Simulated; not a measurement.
# Ionising cobalt step by step, Co to Co¹³⁺

Wanted: the ionisation ladder of cobalt and its errors against NIST. Each value is a difference of total energies (Δ-SCF).

Program: a radial shooting solver on a logarithmic mesh, Libxc functionals. Level of theory: non-relativistic Kohn-Sham, LDA (Slater exchange, Perdew-Wang correlation), spin-unpolarised, spherical densities, point nucleus. These are calculated values, not measurements, unless marked.

## 1. The atom as given

- element: cobalt (Z = 27)
- charges: 0 to 13
- first configuration: [Ar] 3d7 4s2
- last configuration: [Ne] 3s2 3p2

The outer shells:

Co
```
[Ar] core
3d [↑↓][↑↓][↑ ][↑ ][↑ ]
4s [↑↓]
```

Co¹³⁺
```
[Ne] core
3s [↑↓]
3p [↑ ][↑ ][  ]
```

## 2. Co, [Ar] 3d7 4s2

Settings of this run:

```text
Z 27
configuration [Ar] 3d7 4s2
relativity non-relativistic
functional lda,pw
spin unpolarised
nucleus point
```

## 3. Co⁺, [Ar] 3d8

Settings of this run:

```text
Z 27
configuration [Ar] 3d8 4s0 4p0
relativity non-relativistic
functional lda,pw
spin unpolarised
nucleus point
```

## 4. Co²⁺, [Ar] 3d7

Settings of this run:

```text
Z 27
configuration [Ar] 3d7
relativity non-relativistic
functional lda,pw
spin unpolarised
nucleus point
```

## 5. Co³⁺, [Ar] 3d6

Settings of this run:

```text
Z 27
configuration [Ar] 3d6
relativity non-relativistic
functional lda,pw
spin unpolarised
nucleus point
```

## 6. Co⁴⁺, [Ar] 3d5

Settings of this run:

```text
Z 27
configuration [Ar] 3d5
relativity non-relativistic
functional lda,pw
spin unpolarised
nucleus point
```

## 7. Co⁵⁺, [Ar] 3d4

Settings of this run:

```text
Z 27
configuration [Ar] 3d4
relativity non-relativistic
functional lda,pw
spin unpolarised
nucleus point
```

## 8. Co⁶⁺, [Ar] 3d3

Settings of this run:

```text
Z 27
configuration [Ar] 3d3 4s0 4p0
relativity non-relativistic
functional lda,pw
spin unpolarised
nucleus point
```

## 9. Co⁷⁺, [Ar] 3d2

Settings of this run:

```text
Z 27
configuration [Ar] 3d2
relativity non-relativistic
functional lda,pw
spin unpolarised
nucleus point
```

## 10. Co⁸⁺, [Ar] 3d1

Settings of this run:

```text
Z 27
configuration [Ar] 3d1
relativity non-relativistic
functional lda,pw
spin unpolarised
nucleus point
```

## 11. Co⁹⁺, [Ar]

Settings of this run:

```text
Z 27
configuration [Ar]
relativity non-relativistic
functional lda,pw
spin unpolarised
nucleus point
```

## 12. Co¹⁰⁺, [Ne] 3s2 3p5

Settings of this run:

```text
Z 27
configuration [Ne] 3s2 3p5
relativity non-relativistic
functional lda,pw
spin unpolarised
nucleus point
```

## 13. Co¹¹⁺, [Ne] 3s2 3p4

Settings of this run:

```text
Z 27
configuration [Ne] 3s2 3p4
relativity non-relativistic
functional lda,pw
spin unpolarised
nucleus point
```

## 14. Co¹²⁺, [Ne] 3s2 3p3

Settings of this run:

```text
Z 27
configuration [Ne] 3s2 3p3 4s0 3d0
relativity non-relativistic
functional lda,pw
spin unpolarised
nucleus point
```

## 15. Co¹³⁺, [Ne] 3s2 3p2

Settings of this run:

```text
Z 27
configuration [Ne] 3s2 3p2
relativity non-relativistic
functional lda,pw
spin unpolarised
nucleus point
```

What does the calculation give? Wanted: for each run, species; configuration; Δ-SCF; −ε(HOMO); NIST; error.

**Answer**, as computed:

| species | configuration | Δ-SCF (eV) | −ε(HOMO) (eV) | NIST (eV) | error (%) |
| --- | --- | --- | --- | --- | --- |
| Co | [Ar] 3d7 4s2 | 6.157 | 5.565 | 7.881 (exp.) | -21.9 |
| Co⁺ | [Ar] 3d8 | 19.805 | 12.644 | 17.084 (exp.) | +15.9 |
| Co²⁺ | [Ar] 3d7 | 36.424 | 27.575 | 33.5 (semi-emp.) | +8.7 |
| Co³⁺ | [Ar] 3d6 | 55.981 | 45.757 | 51.3 (semi-emp.) | +9.2 |
| Co⁴⁺ | [Ar] 3d5 | 78.025 | 66.616 | 79.5 (semi-emp.) | -1.9 |
| Co⁵⁺ | [Ar] 3d4 | 102.28 | 89.801 | 102.0 (semi-emp.) | +0.3 |
| Co⁶⁺ | [Ar] 3d3 | 128.55 | 115.09 | 128.9 (semi-emp.) | -0.3 |
| Co⁷⁺ | [Ar] 3d2 | 156.71 | 142.32 | 158 (semi-emp.) | -0.7 |
| Co⁸⁺ | [Ar] 3d1 | 186.66 | 171.39 | 186.1 (exp.) | +0.3 |
| Co⁹⁺ | [Ar] | 275.64 | 260.26 | 275.4 (semi-emp.) | +0.1 |
| Co¹⁰⁺ | [Ne] 3s2 3p5 | 307.00 | 291.18 | 305.3 (semi-emp.) | +0.5 |
| Co¹¹⁺ | [Ne] 3s2 3p4 | 339.19 | 322.96 | 336.1 (semi-emp.) | +0.9 |
| Co¹²⁺ | [Ne] 3s2 3p3 | 372.16 | 355.55 | 379 (semi-emp.) | -1.7 |

Reference values: NIST Atomic Spectra Database (exp. measured, semi-emp. semi-empirical, theory a theoretical value adopted there). Per unit of the charge left behind, the cost jumps most at Co⁺ ([Ar] 3d8): from 6.157 to 19.805 eV. There the highest level belongs to another shell. Against the measured or semi-empirical entries the Δ-SCF values err by +0.7 % on average (signed), at worst -21.9 % (Co). Minus the highest eigenvalue gives 64 to 96 % of the Δ-SCF value along the ladder. Spin polarisation and multiplet splitting are left out, so open shells lie too high by an amount that depends on their filling.

**Sources of the measured values.**

From NIST Atomic Spectra Database: ionisation energy of Co 7.88101 eV; ionisation energy of Co⁺ 17.0844 eV; ionisation energy of Co⁸⁺ 186.14 ± 0.25 eV.

Cost: 14 timed runs behind this needed 0.04 to 2.5 s of wall time each (median 0.06 s), on one thread (processor not recorded).
